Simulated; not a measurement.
# BeBH (triplet): one geometry, many settings at scale of all distances = 1.776

Aim: run BeBH (triplet) at one geometry under a spread of methods and options, and see what each costs and gives.

Computed with an electronic-structure code, Gaussian basis. Level: the settings change from run to run.

27 further runs of the same task are left out: 9 for a known fault of the program, 10 that didn't finish, 8 set aside as unsound or not needed. Runs told in other sessions of the task aren't counted.

### 1 The system

The geometry derives from a PBE0/def2-TZVP stationary point (not a proven minimum). All distances are scaled together.

3 atoms, charge 0, spin multiplicity 3.

Atoms are counted from 1 here; the program's logs count them from 0.

No contacts short enough for the rule that draws bonds.

### 2 HF (ROHF)/cc-pVDZ

in.yaml

```yaml
crystal:
  periodic: [false, false, false]
  atoms:
    - {symbol: B, position_ang: [0.000000, 0.000000, 0.369063]}
    - {symbol: Be, position_ang: [0.000000, 0.000000, -2.850492]}
    - {symbol: H, position_ang: [0.000000, 0.000000, 2.481429]}
basis:
  gaussian: {orbitals: cc-pVDZ}
magnetization: {spin_polarized: false, initial_magnetization: 2}
hamiltonian: {xc: hf}
output: {forces: true, orbitals: {seedname: orbitals}}
```

Started as:

```bash
dft run in.yaml --threads 1 --pin off --events-out ev --progress --plain --max-ram 2393MiB
```

Standard output:

```text
Functional definition: HF
  name "HF"
  cite "Fock, Z. Phys. 61, 126 (1930) doi:10.1007/BF01340294"
  parent pbe
  exchange = exact_x
  correlation = 0
307 factors; integrals over basis functions are off by at most 2.1e-3 eV
mean field evaluation 1: about -1076.4055 eV, gradient 5.1e0 eV
mean field evaluation 2: about -1076.4076 eV, gradient 5.1e0 eV
mean field evaluation 4: about -1077.3636 eV, gradient 1.4e0 eV
mean field evaluation 8: about -1077.4412 eV, gradient 1.8e-1 eV
mean field evaluation 16: about -1076.1661 eV, gradient 5.0e0 eV
mean field evaluation 32: about -1076.9020 eV, gradient 2.0e0 eV
mean field evaluation 64: about -1072.6000 eV, gradient 8.3e0 eV
mean field evaluation 96: about -1076.4367 eV, gradient 1.1e-2 eV
mean field evaluation 128: about -1076.4052 eV, gradient 5.1e0 eV
mean field evaluation 160: about -1062.0767 eV, gradient 9.6e0 eV
mean field -1077.44170430 eV, -39.5952523168 hartree, gradient 2.3e-5 eV, S^2 2.000000; 3 other end points of the search recorded, 0 dependent functions left out
the calculation of the forces begins
reference -1077.44170430 eV, -39.5952523168 hartree; 6, 4 occupied and 27, 29 virtual orbitals, 307 factors
Total energy: -1077.44170430 eV, -39.5952523168 hartree
Atom 0 at     0.000000     0.000000     0.369063 Å, force     0.000000     0.000000     0.142211 eV/Å
Atom 1 at     0.000000     0.000000    -2.850492 Å, force    -0.000000    -0.000000    -0.070432 eV/Å
Atom 2 at     0.000000     0.000000     2.481429 Å, force     0.000000    -0.000000    -0.071779 eV/Å
Dipole moment:    -0.000000    -0.000000    -0.009465 e Å
```

Run time: 0.33 s. Hardware: 1 thread of Arm Neoverse V1, shared host.

### 3 CCSD on ROHF/def2-mTZVP

in.yaml: that of step 2 with these lines changed.

```diff
@@ -7,5 +7,5 @@
 basis:
-  gaussian: {orbitals: cc-pVDZ}
+  gaussian: {orbitals: def2-mTZVP}
 magnetization: {spin_polarized: false, initial_magnetization: 2}
-hamiltonian: {xc: hf}
-output: {forces: true, orbitals: {seedname: orbitals}}
+correlation: {method: ccsd, electrons: outside_noble_gas}
+output: {forces: true}
```

Launched as before.

Standard output, shortened:

```text
Functional definition: HF
  name "HF"
  cite "Fock, Z. Phys. 61, 126 (1930) doi:10.1007/BF01340294"
  parent pbe
[...]
356 factors; integrals over basis functions are off by at most 3.0e-4 eV
[...]
mean field -1077.49010477 eV, -39.5970310012 hartree, gradient 1.2e-6 eV, S^2 2.000000; 11 other end points of the search recorded, 0 dependent functions left out
[...]
determinant -1077.49010477 eV, -39.5970310012 hartree, with singles and doubles -1080.52963601 eV, -39.7087317140 hartree
determinant -1076.47812736 eV, -39.5598415175 hartree, with singles and doubles -1079.49622914 eV, -39.6707547121 hartree
determinant -1076.09768626 eV, -39.5458605648 hartree, with singles and doubles -1079.00394355 eV, -39.6526635502 hartree
determinant -1075.70931467 eV, -39.5315881721 hartree, with singles and doubles -1078.70085473 eV, -39.6415252418 hartree
2 core orbitals not correlated: weight in the atoms' cores, before any rotation towards them, 1.000 or more for the frozen orbitals, at most 0.000 for the correlated occupied ones
reference -1077.49010477 eV, -39.5970310012 hartree; 4, 2 occupied and 27, 29 virtual orbitals, 356 factors
second order -1.74046317 eV of doubles, -0.06724068 eV of singles
cycle   1  -2.97843529 eV  change   -3.1e-2 eV  update   2.3e-2
[...]
cycle  19  -2.99410559 eV  change    6.8e-7 eV  update   4.3e-7
[...]
Total energy: -1080.48421036 eV, -39.7070623521 hartree
Atom 0 at     0.000000     0.000000     0.369063 Å, force    -0.000000    -0.000000     0.731687 eV/Å
Atom 1 at     0.000000     0.000000    -2.850492 Å, force     0.000000     0.000000     0.016224 eV/Å
Atom 2 at     0.000000     0.000000     2.481429 Å, force     0.000000     0.000000    -0.747911 eV/Å
Dipole moment:    -0.000000    -0.000000    -0.050340 e Å
```

Wall time 1.8 s (1 thread of Arm Neoverse V1, shared host).

From the report: correlation -2.9941 eV; T1 0.048; largest double amplitude 0.13.

### 4 CCSDT on UHF/cc-pVDZ

in.yaml

```yaml
crystal:
  periodic: [false, false, false]
  atoms:
    - {symbol: B, position_ang: [0.000000, 0.000000, 0.369063]}
    - {symbol: Be, position_ang: [0.000000, 0.000000, -2.850492]}
    - {symbol: H, position_ang: [0.000000, 0.000000, 2.481429]}
basis:
  gaussian: {orbitals: cc-pVDZ}
magnetization: {spin_polarized: true, initial_magnetization: 2}
correlation: {method: ccsdt, electrons: outside_noble_gas}
```

Same command.

Standard output, shortened:

```text
Functional definition: HF
  name "HF"
  cite "Fock, Z. Phys. 61, 126 (1930) doi:10.1007/BF01340294"
  parent pbe
[...]
575 factors; integrals over basis functions are off by at most 1.9e-7 eV
[...]
mean field -1077.74662741 eV, -39.6064580346 hartree, gradient 1.0e-5 eV, S^2 2.357215; 26 other end points of the search recorded, 0 dependent functions left out
determinant -1077.74662741 eV, -39.6064580346 hartree, with singles and doubles -1080.59758835 eV, -39.7112289164 hartree
determinant -1076.65660969 eV, -39.5664006221 hartree, with singles and doubles -1079.55547155 eV, -39.6729318306 hartree
determinant -1076.58468148 eV, -39.5637573090 hartree, with singles and doubles -1079.22547218 eV, -39.6608045772 hartree
determinant -1076.31895614 eV, -39.5539920831 hartree, with singles and doubles -1078.99531442 eV, -39.6523464358 hartree
[...]
determinant -1075.67938425 eV, -39.5304882496 hartree, with singles and doubles -1077.61971685 eV, -39.6017941573 hartree
determinant -1075.66511138 eV, -39.5299637314 hartree, with singles and doubles -1078.90542048 eV, -39.6490428943 hartree
determinant -1074.59435642 eV, -39.4906142122 hartree, with singles and doubles -1077.92436149 eV, -39.6129896414 hartree
determinant -1074.32652118 eV, -39.4807714488 hartree, with singles and doubles -1077.82043818 eV, -39.6091705302 hartree
2 core orbitals not correlated: weight in the atoms' cores, before any rotation towards them, 1.000 or more for the frozen orbitals, at most 0.000 for the correlated occupied ones
reference -1077.74662741 eV, -39.6064580346 hartree; 4, 2 occupied and 27, 29 virtual orbitals, 575 factors
second order -1.55713542 eV of doubles, -0.00000000 eV of singles
cycle   1  -2.09533462 eV  change   -5.4e-1 eV  update   1.0e-1
[...]
cycle  31  -2.94077544 eV  change   -2.1e-7 eV  update   7.2e-7
Total energy: -1080.68740286 eV, -39.7145295387 hartree
```

Run time: 6.5 s. Hardware: 1 thread of Arm Neoverse V1, shared host.

From the report: ⟨S²⟩ of the determinant 2.357 (pure triplet: 2.00); correlation -2.9408 eV; T1 0.087; largest double amplitude 0.14.

### 5 MRCISD+Q(4,3)/cc-pVDZ

in.yaml: that of step 4 with these lines changed.

```diff
@@ -8,3 +8,3 @@
   gaussian: {orbitals: cc-pVDZ}
-magnetization: {spin_polarized: true, initial_magnetization: 2}
-correlation: {method: ccsdt, electrons: outside_noble_gas}
+magnetization: {spin_polarized: false, initial_magnetization: 2}
+correlation: {method: fic_mrcisd_q, electrons: outside_noble_gas, active_space: {window: {electrons: 4, orbitals: 3}}}
```

Launched as before.

Standard output, shortened:

```text
Functional definition: HF
  name "HF"
  cite "Fock, Z. Phys. 61, 126 (1930) doi:10.1007/BF01340294"
  parent pbe
[...]
307 factors; integrals over basis functions are off by at most 2.1e-3 eV
[...]
mean field -1077.44170430 eV, -39.5952523168 hartree, gradient 4.1e-6 eV, S^2 2.000000; 10 other end points of the search recorded, 0 dependent functions left out
reference -1077.44170430 eV, -39.5952523168 hartree; 6, 4 occupied and 27, 29 virtual orbitals, 307 factors
state -1077.44170430 eV, -39.5952523168 hartree
contracted CI cycle   1: correlation 0.00000000 eV, 0.0000000000 hartree, residual 8.87e0 eV
contracted CI cycle   2: correlation -2.61828195 eV, -0.0962200868 hartree, residual 2.49e0 eV
contracted CI cycle   3: correlation -2.85843066 eV, -0.1050453894 hartree, residual 1.21e0 eV
contracted CI cycle   4: correlation -2.90281343 eV, -0.1066764260 hartree, residual 4.20e-1 eV
[...]
contracted CI cycle   7: correlation -2.93937882 eV, -0.1080201793 hartree, residual 4.97e-2 eV
contracted CI cycle   8: correlation -2.93950734 eV, -0.1080249024 hartree, residual 3.36e-2 eV
contracted CI cycle   9: correlation -2.93954956 eV, -0.1080264537 hartree, residual 1.60e-2 eV
contracted CI cycle  10: correlation -2.93955839 eV, -0.1080267783 hartree, residual 7.66e-3 eV
contracted CI cycle  11: correlation -2.93956066 eV, -0.1080268617 hartree, residual 3.65e-3 eV
contracted CI cycle  12: correlation -2.93956114 eV, -0.1080268793 hartree, residual 1.63e-3 eV
contracted CI cycle  13: correlation -2.93956122 eV, -0.1080268825 hartree, residual 6.49e-4 eV
contracted CI cycle  14: correlation -2.93956124 eV, -0.1080268830 hartree, residual 2.69e-4 eV
state -1076.13162802 eV, -39.5471079016 hartree; corrected -1079.53505377 eV, -39.6721814909 hartree
state -1077.44170430 eV, -39.5952523168 hartree; corrected -1080.82396560 eV, -39.7195481269 hartree
WARN: 1 active orbitals are nearly empty or full. The corrections depend on them more than the energy does, and are more stable in an active space without them
Total energy: -1080.82396560 eV, -39.7195481269 hartree
```

Run time: 0.9 s. Hardware: 1 thread of Arm Neoverse V1, shared host.

From the report: 4 determinants; active occupations 2.00, 1.00, 1.00. The report marks this result as in doubt.

### 6 CCSDT(Q) on ROHF/def2-mTZVP

in.yaml

```yaml
crystal:
  periodic: [false, false, false]
  atoms:
    - {symbol: B, position_ang: [0.000000, 0.000000, 0.369063]}
    - {symbol: Be, position_ang: [0.000000, 0.000000, -2.850492]}
    - {symbol: H, position_ang: [0.000000, 0.000000, 2.481429]}
basis:
  gaussian: {orbitals: def2-mTZVP}
magnetization: {spin_polarized: false, initial_magnetization: 2}
correlation: {method: ccsdt_q, electrons: outside_noble_gas}
output: {forces: true}
```

Launched as before.

Standard output, shortened:

```text
Functional definition: HF
  name "HF"
  cite "Fock, Z. Phys. 61, 126 (1930) doi:10.1007/BF01340294"
  parent pbe
[...]
602 factors; integrals over basis functions are off by at most 2.6e-7 eV
[...]
mean field -1077.49015686 eV, -39.5970329157 hartree, gradient 1.2e-6 eV, S^2 2.000000; 11 other end points of the search recorded, 0 dependent functions left out
[...]
determinant -1077.49015686 eV, -39.5970329157 hartree, with singles and doubles -1080.52973886 eV, -39.7087354936 hartree
determinant -1076.47815376 eV, -39.5598424875 hartree, with singles and doubles -1079.49631122 eV, -39.6707577285 hartree
determinant -1076.09774735 eV, -39.5458628099 hartree, with singles and doubles -1079.00400279 eV, -39.6526657273 hartree
determinant -1075.70936784 eV, -39.5315901263 hartree, with singles and doubles -1078.70090192 eV, -39.6415269757 hartree
2 core orbitals not correlated: weight in the atoms' cores, before any rotation towards them, 1.000 or more for the frozen orbitals, at most 0.000 for the correlated occupied ones
reference -1077.49015686 eV, -39.5970329157 hartree; 4, 2 occupied and 27, 29 virtual orbitals, 602 factors
second order -1.74050653 eV of doubles, -0.06723989 eV of singles
cycle   1  -2.41933967 eV  change   -6.1e-1 eV  update   1.0e-1
[...]
cycle  31  -3.06040961 eV  change   -1.9e-7 eV  update   3.7e-7
perturbative correction -0.00134753 eV, -0.0000495208 hartree
[...]
Total energy: -1080.55191400 eV, -39.7095504150 hartree
Atom 0 at     0.000000     0.000000     0.369063 Å, force     0.000000     0.000000     0.720199 eV/Å
Atom 1 at     0.000000     0.000000    -2.850492 Å, force    -0.000000    -0.000000     0.083570 eV/Å
Atom 2 at     0.000000     0.000000     2.481429 Å, force    -0.000000     0.000000    -0.803768 eV/Å
Dipole moment:     0.000000     0.000000    -0.067205 e Å
```

It took 35 s on 1 thread of Arm Neoverse V1, shared host; peak memory 0.4 GiB.

From the report: correlation -3.0618 eV; T1 0.050; largest double amplitude 0.13.

### 7 CCSDT(Q) on UHF/cc-pVDZ

in.yaml

```yaml
crystal:
  periodic: [false, false, false]
  atoms:
    - {symbol: B, position_ang: [0.000000, 0.000000, 0.369063]}
    - {symbol: Be, position_ang: [0.000000, 0.000000, -2.850492]}
    - {symbol: H, position_ang: [0.000000, 0.000000, 2.481429]}
basis:
  gaussian: {orbitals: cc-pVDZ}
magnetization: {spin_polarized: true, initial_magnetization: 2}
correlation: {method: ccsdt_q, electrons: outside_noble_gas, diis_vectors: 4}
output: {forces: true}
```

The command is unchanged.

Standard output, shortened:

```text
Functional definition: HF
  name "HF"
  cite "Fock, Z. Phys. 61, 126 (1930) doi:10.1007/BF01340294"
  parent pbe
[...]
575 factors; integrals over basis functions are off by at most 1.9e-7 eV
[...]
mean field -1077.74662741 eV, -39.6064580346 hartree, gradient 1.0e-5 eV, S^2 2.357215; 26 other end points of the search recorded, 0 dependent functions left out
determinant -1077.74662741 eV, -39.6064580346 hartree, with singles and doubles -1080.59758835 eV, -39.7112289164 hartree
determinant -1076.65660969 eV, -39.5664006221 hartree, with singles and doubles -1079.55547155 eV, -39.6729318306 hartree
determinant -1076.58468148 eV, -39.5637573090 hartree, with singles and doubles -1079.22547218 eV, -39.6608045772 hartree
determinant -1076.31895614 eV, -39.5539920831 hartree, with singles and doubles -1078.99531442 eV, -39.6523464358 hartree
[...]
determinant -1074.32652118 eV, -39.4807714488 hartree, with singles and doubles -1077.82043818 eV, -39.6091705302 hartree
2 core orbitals not correlated: weight in the atoms' cores, before any rotation towards them, 1.000 or more for the frozen orbitals, at most 0.000 for the correlated occupied ones
reference -1077.74662741 eV, -39.6064580346 hartree; 4, 2 occupied and 27, 29 virtual orbitals, 575 factors
second order -1.55713542 eV of doubles, -0.00000000 eV of singles
cycle   1  -2.09533463 eV  change   -5.4e-1 eV  update   1.0e-1
[...]
cycle  46  -2.94077571 eV  change   -1.0e-7 eV  update   1.5e-7
perturbative correction -0.00261359 eV, -0.0000960476 hartree
[...]
Total energy: -1080.69001671 eV, -39.7146255962 hartree
Atom 0 at     0.000000     0.000000     0.369063 Å, force     0.000000     0.000000     0.797678 eV/Å
Atom 1 at     0.000000     0.000000    -2.850492 Å, force     0.000000    -0.000000     0.156982 eV/Å
Atom 2 at     0.000000     0.000000     2.481429 Å, force    -0.000000     0.000000    -0.954660 eV/Å
Dipole moment:    -0.000000     0.000000    -0.066848 e Å
```

Run time: 38 s. Hardware: 1 thread of Arm Neoverse V1, shared host; peak memory 0.39 GiB.

From the report: ⟨S²⟩ of the determinant 2.357 (pure triplet: 2.00); correlation -2.9434 eV; T1 0.087; largest double amplitude 0.14.

### 8 All runs side by side

Where basis and cores are those of an earlier FCI/cc-pVDZ run (-1080.6904 eV), and the records show the same count of frozen orbitals and kind of state, the miss against it is given; a blank cell means that this couldn't be shown. † marks a result that the program doubts.

```csv
level,correlated,functions,energy (eV),from FCI (meV),time
HF (ROHF)/cc-pVDZ,,33,-1077.4417,3248.7,0.33 s
CCSD on ROHF/def2-mTZVP,outside noble gas,33,-1080.4842,,1.8 s
CCSDT on UHF/cc-pVDZ,outside noble gas,33,-1080.6874,3.0,6.5 s
"MRCISD+Q(4,3)/cc-pVDZ †",outside noble gas,33,-1080.8240,-133.6,0.9 s
CCSDT(Q) on ROHF/def2-mTZVP,outside noble gas,33,-1080.5519,,35 s
CCSDT(Q) on UHF/cc-pVDZ,outside noble gas,33,-1080.6900,0.4,38 s
```

### 9 What came out

| quantity | value |
| --- | --- |
| runs | 6 |
| quickest | HF (ROHF)/cc-pVDZ, 0.33 s |
| slowest | CCSDT(Q) on UHF/cc-pVDZ, 38 s |

Total energies in different bases, with other cores or another treatment of relativity can't be set against each other. CCSDT(Q) on UHF/cc-pVDZ took 115 times as long as HF (ROHF)/cc-pVDZ; the jobs differ in more than the method. Among the correlated runs with a miss given, it spans -134 to +3 meV. Hartree-Fock, CASSCF and CASCI lack dynamic correlation by design.
